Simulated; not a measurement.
# Mn3Al: freezing in a mode

Aim: for Mn3Al, trace the energy along mode 4.

Method: DFT PBEsol, scalar-relativistic, plane waves, PAW.

4 further runs of the same task are left out: 2 that didn't finish, 2 set aside as unsound or not needed.

### 1 The starting structure

Symmetry: Fm-3m, No. 225, cubic system. Conventional cell: a = 5.683 Å, b = 5.683 Å, c = 5.683 Å, α = 90.00°, β = 90.00°, γ = 90.00°. Mn (site symmetry -43m) is surrounded by 4 Al at 2.46 Å and 4 Mn at 2.46 Å. Mn (site symmetry m-3m) is surrounded by 8 Mn at 2.46 Å. Al (site symmetry m-3m) is surrounded by 8 Mn at 2.46 Å.

Coordinates:

```cif
data_structure
_symmetry_space_group_name_H-M 'P 1'
_symmetry_Int_Tables_number 1
_cell_length_a 4.0188
_cell_length_b 4.0188
_cell_length_c 4.0188
_cell_angle_alpha 60.000
_cell_angle_beta 60.000
_cell_angle_gamma 60.000
_cell_volume 45.90
loop_
_atom_site_label
_atom_site_type_symbol
_atom_site_fract_x
_atom_site_fract_y
_atom_site_fract_z
_atom_site_occupancy
Mn1 Mn 0.75000 0.75000 0.75000 1
Mn2 Mn 0.25000 0.25000 0.25000 1
Mn3 Mn 0.00000 0.00000 0.00000 1
Al1 Al 0.50000 0.50000 0.50000 1
```

It goes back to an entry of the Materials Project, which need not be the stable form.

It is the result of an earlier relaxation at this level (volume 11.47 Å³/atom; gap on the mesh: none (metal), site moments up to 2.2 μB).

### 2 The reference cell

Reference values: F = -12131.2637 eV; pressure 0.03 GPa; largest force 0.000 eV/Å; gap on the mesh none (metal). It was computed beforehand with the settings of the runs below.

### 3 Next: freezing in a mode

Mode 4 of the phonon run on this cell, counted from the lowest, is frozen in: each atom moves by x times its row below, so x is the largest displacement.

```
atom      ux     uy     uz
 Mn1  -0.415  0.000  0.000
 Mn2  -0.415  0.000  0.000
 Mn3   1.000  0.000  0.000
 Al4  -0.346  0.000  0.000
```

### 4 At x = -0.300 Å

File input.yaml:

```yaml
crystal:
  lattice:
    - [0.0, 2.8417074308, 2.8417074308]
    - [2.8417074308, 0.0, 2.8417074308]
    - [2.8417074308, 2.8417074308, 0.0]
  atoms:
    - { symbol: Mn, position: [0.7280886145, 0.7719113855, 0.7719113855], spin: -1.18 }
    - { symbol: Mn, position: [0.2280886145, 0.2719113855, 0.2719113855], spin: -1.18 }
    - { symbol: Mn, position: [0.0527851665, -0.0527851665, -0.0527851665], spin: 2.4 }
    - { symbol: Al, position: [0.4817513566, 0.5182486434, 0.5182486434] }
basis:
  ecutwfc: 420
kpoints:
  mp_grid: { grid: [14, 14, 14] }
hamiltonian:
  xc: pbesol
scf:
  occupations: { method: gaussian, width: 0.15 }
output:
  forces: true
  stress: true
  eigenvalues: true
  populations: true
  write_density: true
  write_potential: true
  elf: true
  volumetric_format: npy
magnetization:
  spin_polarized: true
```

The run is started by

```console
$ dft run input.yaml --threads 2 --pin off --max-ram 5120MiB --backend cpu --events-out ev --progress --plain --runs-dir out
```

What it wrote:

```text
Warning: RAYON_NUM_THREADS=2 ignored (pool sized by the plan → 2); use --threads N
Engine: dft, aarch64-unknown-linux-gnu
Pseudopotentials: kind: paw
Pseudopotential: Mn, paw, valence charge 15, recommended cutoff 420 eV (normal), Mn.paw
Pseudopotential: Al, paw, valence charge 3, recommended cutoff 420 eV (normal), Al.paw
Functional definition: PBEsol
  exchange = pbesol_x
  correlation = pbesol_c
Crystal: 4 atoms, lattice volume = 45.895 Å³
Basis set: ecut = 420 eV, 893 PW (Γ), exchange–correlation on 54×54×54 points (8 copies of the dense FFT grid, shifted against one another)
Bands: 32, of which v1, the nominal top of the filled ones, is band 24 counted from 1 (23 counted from 0)
Symmetry: 8 space group operations
Space group: I4mm (ITA 107), of the structure as read, at distance tolerance 3.6e-5 Å
Magnetic group: BNS 107.227 (UNI 887), of the structure as read, at distance tolerance 3.6e-5 Å
k-points: 244 of 2744 (time reversal used)
Non-local potential: Mn, projectors of the file, l = 0: 3, l = 1: 2, l = 2: 3, l = 3: 1
Non-local potential: Al, projectors of the file, l = 0: 2, l = 1: 2, l = 2: 1
PAW form: soft (Blöchl's): semilocal exchange-correlation on the pseudo side does not see the compensation charge
PAW frozen core: Mn, regenerated for the run's functional, and the local potential with it (the file was generated under x = pbe(κ = 0.804, μ = 0.2195149727645171), c = pbe(β = 0.06672455060314922))
PAW frozen core: Al, regenerated for the run's functional, and the local potential with it (the file was generated under x = pbe(κ = 0.804, μ = 0.2195149727645171), c = pbe(β = 0.06672455060314922))
PAW one-centre angular grid: Mn, 590 points (default); XC on 64 Gauss nodes
PAW one-centre angular grid: Al, 110 points (default); XC on 64 Gauss nodes
Initial density: superposition of atomic densities (chi_scale 0.1, normalization cell)
Starting moments: Σ|m| = 4.76 μB on 3 of 4 sites
Initial wavefunctions: pseudopotential atomic-orbital guess
Functional: x = pbesol(κ = 0.804, μ = 0.12345679012345678), c = pbesol(β = 0.046)
SCF iter   1: F=—  HF=-12131.932622 eV  |F-HF|=—  |Δ(HF+E_count)|=         —  Δρ=1.27e-1 (↑1.27e-1 ↓1.14e-1)  dr2=6.79e0  dr2_m=3.86e0  M=-0.102 μB ∫|m|=1.717 μB  β_m=0.30  ethr=3.10e-3  ⟨swp⟩=4.5  Hψ=53033  notcnv=0
Mixer restart at iter 1: flushing history
preconditioner: auto → Kerker (q_TF=auto, 2.749 Å⁻¹)  [metal: Δε(μ)=0.003 eV  Ē_g=5.607 eV  σ=0.150 eV  W_gap=0.01  n_scr=14 (ndim 8)  ℏωp=26.9 eV  f_vac=0.000  D(μ)=3.29/eV (n_scr^D=26)]
spin=Collinear: Kerker preconditioning applied to the charge; magnetization (m = ρ↑ − ρ↓) channel mixes plain (no charge-response kernel on spin).
SCF iter   2: F=—  HF=-12128.443143 eV  |F-HF|=—  |Δ(HF+E_count)|=    3.49e0  Δρ=5.11e-2 (↑5.11e-2 ↓4.85e-2)  dr2=1.05e0  dr2_m=7.18e-1  M=-0.114 μB ∫|m|=2.484 μB  β_m=0.39  ethr=3.10e-3  ⟨swp⟩=3.6  Hψ=34090  notcnv=0  defer=595
SCF iter   3: F=—  HF=-12129.526644 eV  |F-HF|=—  |Δ(HF+E_count)|=    1.08e0  Δρ=1.81e-2 (↑1.66e-2 ↓1.81e-2)  dr2=3.80e-1  dr2_m=4.98e-2  M=-0.082 μB ∫|m|=2.809 μB  β_m=0.69  ethr=2.19e-3  ⟨swp⟩=2.5  Hψ=22988  notcnv=0  defer=595
SCF iter   4: F=—  HF=-12130.784563 eV  |F-HF|=—  |Δ(HF+E_count)|=    1.26e0  Δρ=7.25e-3 (↑7.09e-3 ↓7.25e-3)  dr2=1.34e-1  dr2_m=2.29e-3  M=-0.043 μB ∫|m|=2.697 μB  β_m=0.85  ethr=7.92e-4  ⟨swp⟩=2.1  Hψ=27776  notcnv=0  defer=544
SCF iter   5: F=—  HF=-12130.754108 eV  |F-HF|=—  |Δ(HF+E_count)|=   3.05e-2  Δρ=1.42e-2 (↑1.42e-2 ↓5.59e-3)  dr2=9.15e-2  dr2_m=2.01e-2  M=-0.045 μB ∫|m|=2.417 μB  β_m=0.77  ethr=2.79e-4  ⟨swp⟩=2.1  Hψ=27310  notcnv=0  defer=522
SCF iter   6: F=—  HF=-12130.759322 eV  |F-HF|=—  |Δ(HF+E_count)|=   5.21e-3  Δρ=6.82e-3 (↑5.69e-3 ↓6.82e-3)  dr2=3.97e-2  dr2_m=3.64e-3  M=-0.035 μB ∫|m|=2.469 μB  β_m=0.78  ethr=1.91e-4  ⟨swp⟩=2.3  Hψ=26401  notcnv=0  defer=526
SCF iter   7: F=—  HF=-12130.761769 eV  |F-HF|=—  |Δ(HF+E_count)|=   2.45e-3  Δρ=1.16e-3 (↑1.15e-3 ↓1.16e-3)  dr2=6.36e-4  dr2_m=3.62e-4  M=-0.037 μB ∫|m|=2.521 μB  β_m=0.87  ethr=8.28e-5  ⟨swp⟩=2.0  Hψ=24281  notcnv=0  defer=523
SCF iter   8: F=—  HF=-12130.761891 eV  |F-HF|=—  |Δ(HF+E_count)|=   1.21e-4  Δρ=6.95e-4 (↑6.03e-4 ↓6.95e-4)  dr2=1.48e-4  dr2_m=1.39e-4  M=-0.036 μB ∫|m|=2.505 μB  β_m=0.94  ethr=1.32e-6  ⟨swp⟩=2.1  Hψ=20238  notcnv=0  defer=523
SCF iter   9: F=—  HF=-12130.761903 eV  |F-HF|=—  |Δ(HF+E_count)|=   1.25e-5  Δρ=3.23e-4 (↑1.98e-4 ↓3.23e-4)  dr2=1.61e-5  dr2_m=2.61e-5  M=-0.037 μB ∫|m|=2.500 μB  β_m=0.97  ethr=3.07e-7  ⟨swp⟩=2.8  Hψ=29101  notcnv=0  defer=523
SCF iter  10: F=—  HF=-12130.761893 eV  |F-HF|=—  |Δ(HF+E_count)|=   1.05e-5  Δρ=2.25e-4 (↑2.25e-4 ↓1.74e-4)  dr2=1.24e-6  dr2_m=1.65e-5  M=-0.038 μB ∫|m|=2.490 μB  β_m=0.98  ethr=3.36e-8  ⟨swp⟩=1.6  Hψ=21115  notcnv=0  defer=523
SCF iter  11: F=—  HF=-12130.761895 eV  |F-HF|=—  |Δ(HF+E_count)|=   2.04e-6  Δρ=1.60e-4 (↑1.60e-4 ↓3.32e-5)  dr2=1.67e-5  dr2_m=1.90e-6  M=-0.038 μB ∫|m|=2.480 μB  β_m=0.99  ethr=2.58e-9  ⟨swp⟩=2.4  Hψ=27840  notcnv=0  defer=523
SCF iter  12: F=—  HF=-12130.761894 eV  |F-HF|=—  |Δ(HF+E_count)|=   1.19e-6  Δρ=2.56e-5 (↑2.56e-5 ↓1.86e-5)  dr2=5.69e-7  dr2_m=2.55e-8  M=-0.038 μB ∫|m|=2.478 μB  β_m=1.00  ethr=2.58e-9  ⟨swp⟩=2.5  Hψ=28316  notcnv=0  defer=523
SCF iter  13: F=—  HF=-12130.761894 eV  |F-HF|=—  |Δ(HF+E_count)|=   2.46e-7  Δρ=2.02e-5 (↑2.02e-5 ↓1.18e-5)  dr2=4.57e-7  dr2_m=8.29e-9  M=-0.038 μB ∫|m|=2.478 μB  β_m=1.00  ethr=1.18e-9  ⟨swp⟩=2.0  Hψ=20688  notcnv=0  defer=523
SCF iter  14: F=—  HF=-12130.761894 eV  |F-HF|=—  |Δ(HF+E_count)|=   2.11e-8  Δρ=4.73e-6 (↑4.73e-6 ↓1.11e-6)  dr2=8.12e-9  dr2_m=2.79e-9  M=-0.038 μB ∫|m|=2.478 μB  β_m=1.00  ethr=9.52e-10  ⟨swp⟩=2.1  Hψ=20036  notcnv=0  defer=523
SCF iter  15: F=-12130.761894 eV  HF=-12130.761894 eV  |F-HF|=1.27e-8  |Δ(HF+E_count)|=  2.89e-10  Δρ=2.57e-6 (↑2.51e-6 ↓2.57e-6)  dr2=1.37e-8  dr2_m=3.39e-11  M=-0.038 μB ∫|m|=2.478 μB  ethr=1.69e-11  ⟨swp⟩=9.8  Hψ=91592  notcnv=0
SCF 1 converged in 15 iterations: F = -12130.761894 eV  dr2 = 1.37e-8
SCF converged after 15 iterations
Magnetization: -0.0378 μB (23.9811 up, 24.0189 down)
Absolute magnetization: 2.4779 μB (∫|ρ↑−ρ↓|, with the PAW one-centre terms)
Spin contamination: 0.6378 ħ² per cell (⟨S²⟩ above its minimum at these occupations)
Per-site moments (μB) at R_I (Å): [(-0.5607569266370084, 0.9251694092929277), (-0.5607569266370084, 0.9251694092929279), (1.0977140507078051, 0.9251694092929277), (0.002011795386665015, 1.005672038224537)]
Free energy (F): -12130.761894 eV
Harris-Foulkes:  -12130.761894 eV  (|F-HF|=1.27e-8)
Internal energy: -12130.718868 eV  (E = F + TS)
E sigma→0 (E₀):  -12130.740381 eV
Entropy (-TS):   -0.043026 eV (-10.756 meV/atom)
Fermi energy:    16.992509 eV
--- Per-component energies (eV) ---
  E_band       = -587.474584
  E_kinetic    = 955.242915
  E_local      = -5909.392684  (includes V_loc(G=0)·N_el)
  E_nonlocal   = 729.008089
  E_hartree    = 2499.419575
  E_xc         = -386.071088
  E_vxc        = -475.035928  (∫ρ·V_xc dr)
  E_paw        = -4259.017082  (= ΣΔE_a)
  E_vpaw       = -886.137611  (= ΣTr[D̂ρ^β])
  E_aug_tail   = -0.000031  (compensation charges beyond the density's cutoff)
  E_ewald      = -5760.436651
  E_core_change = 0.528090  (= ΣΔE_core)
  E_smearing   = -0.043026  (= −TS)
  E_closure    = 0.000000  (closes the sum)
  Σ components = -12130.761894   (vs F -12130.761894, Δ=0.00e0)
--- Forces (eV/Å), atoms counted from 1 ---
  atom   1  Mn    -1.07781764     0.00000000     0.00000000
  atom   2  Mn    -1.07781764     0.00000000    -0.00000000
  atom   3  Mn     3.02487399    -0.00000000     0.00000000
  atom   4  Al    -0.86930764    -0.00000000     0.00000000
  max |Σ_I F_I| component: 6.89e-5 eV/Å
--- Stress (GPa, compression-positive) ---
        5.777519      -0.000000       0.000000
       -0.000000      -0.023939       0.000000
        0.000000       0.000000      -0.023939
  P = ⅓ Tr σ = 1.9099 GPa (19.099 kbar)
--- Band table (eV; the first three rows and the last of 488) ---
  k-point 0 ↑: bands = ["-62.9930", "-61.4901", "-61.4706", "-31.9964", "-31.9964", "-31.7964", "-30.4755", "-30.4755", "-30.3642", "-30.3147", "-30.3147", "-30.2646", "7.3148", "12.8559", "13.3627", "13.6926", "13.6926", "14.0526", "14.2518", "14.9316", "14.9316", "16.2669", "17.3600", "17.5567", "17.5567", "17.6776", "18.0964", "18.1457", "22.7411", "22.7411", "22.9119", "23.4819"]
  k-point 1 ↑: bands = ["-62.9927", "-61.4900", "-61.4710", "-31.9966", "-31.9939", "-31.7974", "-30.4785", "-30.4749", "-30.3612", "-30.3156", "-30.3152", "-30.2656", "7.3912", "12.8523", "13.3286", "13.6491", "13.7576", "14.0848", "14.2618", "14.9189", "14.9204", "16.2545", "17.3047", "17.5354", "17.5556", "17.6068", "18.0785", "18.1489", "22.1825", "22.6947", "22.8526", "23.4556"]
  k-point 2 ↑: bands = ["-62.9919", "-61.4898", "-61.4721", "-31.9972", "-31.9868", "-31.8003", "-30.4864", "-30.4732", "-30.3535", "-30.3180", "-30.3165", "-30.2683", "7.6176", "12.8536", "13.2349", "13.5427", "13.9347", "14.1177", "14.3035", "14.8894", "14.8908", "16.2253", "17.1561", "17.4007", "17.5079", "17.5491", "18.0189", "18.1449", "21.1527", "22.5929", "22.7171", "23.5070"]
  k-point 243 ↓: bands = ["-62.1147", "-62.1126", "-61.7228", "-31.2948", "-31.1302", "-31.0963", "-31.0631", "-31.0161", "-30.8941", "-30.6021", "-30.5913", "-30.3153", "10.6919", "12.1174", "12.4164", "13.3421", "14.1071", "14.2007", "14.4961", "14.5629", "15.7021", "15.8291", "16.1166", "16.3897", "17.5229", "17.9199", "18.0245", "18.2689", "18.4539", "18.4739", "18.4934", "24.5566"]
--- Löwdin populations: 4 sites ---
  site symbol       q [e]    m [muB]
     0     Mn     14.6749    -0.6413
     1     Mn     14.6749    -0.6413
     2     Mn     14.5616     1.2321
     3     Al      3.6372     0.0128
  spilling = 0.009404 (of n_electrons = 48.000000)
```

It took 90 s on 2 threads of Arm Neoverse V1, shared host; peak memory 0.89 GiB.

Site by site:

```csv
atom,moment in the atom's sphere (μB),Löwdin electrons
Mn1,-0.56,14.67
Mn2,-0.56,14.67
Mn3,1.10,14.56
Al4,0.00,3.64
```

The Löwdin counts miss 0.45 of the 48 electrons, which the atomic orbitals do not span, so they are no charges.

Axes a, b and c in the maps are those of this run's conventional cell (a, b, c = 4.019, 4.019, 5.683 Å).

Density in a lattice plane of the grid's cell (edges 4.02 and 5.68 Å, at 0.000 of the third edge), which holds Mn and Al.

Ten even steps from '0' (0.07 e/Å³) to '9' (26.71 e/Å³):
```
9620000000000026
7410000000000014
2100001232100001
0000002696200000
0000002696200000
0000001242100000
0000000000000000
0000000000000000
0000000000000000
0000000000000000
0000000000000000
0000000000000000
0000001232100000
0000002696200000
0000002696200000
0000001242100000
0000000000000000
0000000000000000
1100000000000001
6410000000000014
```
Columns run along the first of these edges and rows up along the second, over one cell in 16 and 20 even steps from the bottom left corner. Atoms in the plane (fractional): Mn at (0.50, 0.77), Mn at (0.50, 0.27), Mn at (0.00, 0.95), Al at (0.00, 0.52).

ELF in the same plane.

Ten even steps from '0' (0.01) to '9' (0.90):
```
9973232212232379
9863332222233368
5532334676433235
1123236999632321
3344236999632443
6665225787522566
3455322333223554
0024432111234420
0003554333455300
1003554434455300
0014532111235410
1245321232123542
4454224676422454
4443236999632344
3332236999632233
2333225787522333
1123222333222321
1112322111223211
5531234333432135
9862234434432268
```
Columns run along the first of these edges and rows up along the second, over one cell in 16 and 20 even steps from the bottom left corner. Atoms in the plane (fractional): Mn at (0.50, 0.77), Mn at (0.50, 0.27), Mn at (0.00, 0.95), Al at (0.00, 0.52).

Both are smooth fields of the valence electrons: close to the nuclei they are not physical.

Spin density (up less down) in a lattice plane of the grid's cell (edges 4.02 and 5.68 Å, at 0.000 of the third edge), which holds Mn and Al.

Ten even steps from ' ' (-1.05 e/Å³) to '@' (2.33 e/Å³):
```
@@##==----------------------==##
%%**==----------------------==**
++==------::::::::::::::------==
----------::::..  ..::::--------
----------::::..  ..::::--------
----------::::::::::::::--------
------------::------::----------
--------------------------------
--------------------------------
--------------------------------
--------------------------------
----------::::::--::::::--------
----------::::::::::::::--------
----------::::      ::::--------
----------::::      ::::--------
----------::::..::..::::--------
----------::::::--::::::--------
--------------------------------
====--------------------------==
##++--------------------------++
```
Columns run along the first of these edges and rows up along the second, over one cell in 16 and 20 even steps from the bottom left corner. Atoms in the plane (fractional): Mn at (0.50, 0.77), Mn at (0.50, 0.27), Mn at (0.00, 0.95), Al at (0.00, 0.52).

Outside the cores ELF peaks at 0.61 beside Al, off the lines to its neighbours, 1.2 Å from Al.

### 5 x = 0.225 Å

File input.yaml:

```yaml
crystal:
  lattice:
    - [0.0, 2.8417074308, 2.8417074308]
    - [2.8417074308, 0.0, 2.8417074308]
    - [2.8417074308, 2.8417074308, 0.0]
  atoms:
    - { symbol: Mn, position: [0.7664335391, 0.7335664609, 0.7335664609], spin: -1.18 }
    - { symbol: Mn, position: [0.2664335391, 0.2335664609, 0.2335664609], spin: -1.18 }
    - { symbol: Mn, position: [-0.0395888749, 0.0395888749, 0.0395888749], spin: 2.4 }
    - { symbol: Al, position: [0.5136864825, 0.4863135175, 0.4863135175] }
basis:
  ecutwfc: 420
kpoints:
  mp_grid: { grid: [14, 14, 14] }
hamiltonian:
  xc: pbesol
scf:
  occupations: { method: gaussian, width: 0.15 }
output:
  forces: true
  stress: true
  eigenvalues: true
  populations: true
magnetization:
  spin_polarized: true
```

The run is started by

```console
$ dft run input.yaml --threads 2 --pin off --max-ram 5120MiB --backend cpu --events-out ev --progress --plain --runs-dir out
```

What it wrote, cut to the lines that bear on the results:

```text
Warning: RAYON_NUM_THREADS=2 ignored (pool sized by the plan → 2); use --threads N
[...]
[... 4 set-up lines as earlier in the session ...]
[...]
Crystal: 4 atoms, lattice volume = 45.895 Å³
[...]
--- Stress (GPa, compression-positive) ---
        3.265107      -0.000000       0.000000
       -0.000000       0.190939       0.000000
        0.000000       0.000000       0.190939
  P = ⅓ Tr σ = 1.2157 GPa (12.157 kbar)
--- Band table (eV; the first three rows and the last of 488) ---
[...]
--- Löwdin populations: 4 sites ---
  site symbol       q [e]    m [muB]
     0     Mn     14.6715    -0.9233
     1     Mn     14.6715    -0.9233
     2     Mn     14.5151     1.8477
     3     Al      3.6772     0.0175
  spilling = 0.009682 (of n_electrons = 48.000000)
```

Wall time 84 s (2 threads of Arm Neoverse V1, shared host); peak memory 0.89 GiB.

(Continued in part 2 of 3.)
